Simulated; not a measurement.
## TeAs: relaxation of cell and atoms with PBEsol

The system is TeAs.

```
Te As
1.0
     0.00000    2.96767    2.96767
     2.96767    0.00000    2.96767
     2.96767    2.96767    0.00000
Te As
1 1
Direct
  0.50000 0.50000 0.50000
  0.00000 0.00000 0.00000
```

The cell comes from a database or a generator and needn't be the stable form of this composition.

```
Program             : unnamed code
Task                : relaxation of cell and atoms
Functional          : PBEsol
Potentials or basis : all-electron LAPW, scalar-relativistic
Basis error allowed : 0.001 eV/atom
k mesh              : 8 × 8 × 8
Occupations         : fermi-dirac, width 0.05 eV
Spin                : no spin polarisation
```

```
Relaxed volume                         : 25.06 Å³/atom
Relaxed cell                           : a = 4.138 Å, b = 4.138 Å, c = 4.138 Å, α = 60.00°, β = 60.00°, γ = 60.00°
Space group after relaxing (to 0.05 Å) : Fm-3m (No. 225)
Energy gained by relaxing              : 9.7 meV/atom
Ionic steps                            : 5
Pressure after relaxing                : 0.0 GPa
```

Step by step:
| step | energy change (eV) | largest force (eV/Å) | volume (Å³) |
| --- | --- | --- | --- |
| 1 | 0.0000 | 0.0000 | 52.27 |
| 2 | -0.0056 | 0.0000 | 48.40 |
| 3 | -0.0193 | 0.0000 | 50.23 |
| 4 | -0.0194 | 0.0000 | 50.12 |
| 5 | -0.0194 | 0.0000 | 50.12 |

Final structure:
```xyz
2
Lattice="0.0000 2.9263 2.9263 2.9263 0.0000 2.9263 2.9263 2.9263 0.0000" Properties=species:S:1:pos:R:3 pbc="T T T"
Te    2.9263    2.9263    2.9263
As    0.0000    0.0000    0.0000
```

It took 26 s on 1 thread of Arm Neoverse V2, on a shared host, peak memory 0.3 GiB.

Spin-orbit coupling is left out, which matters for the levels of Te.
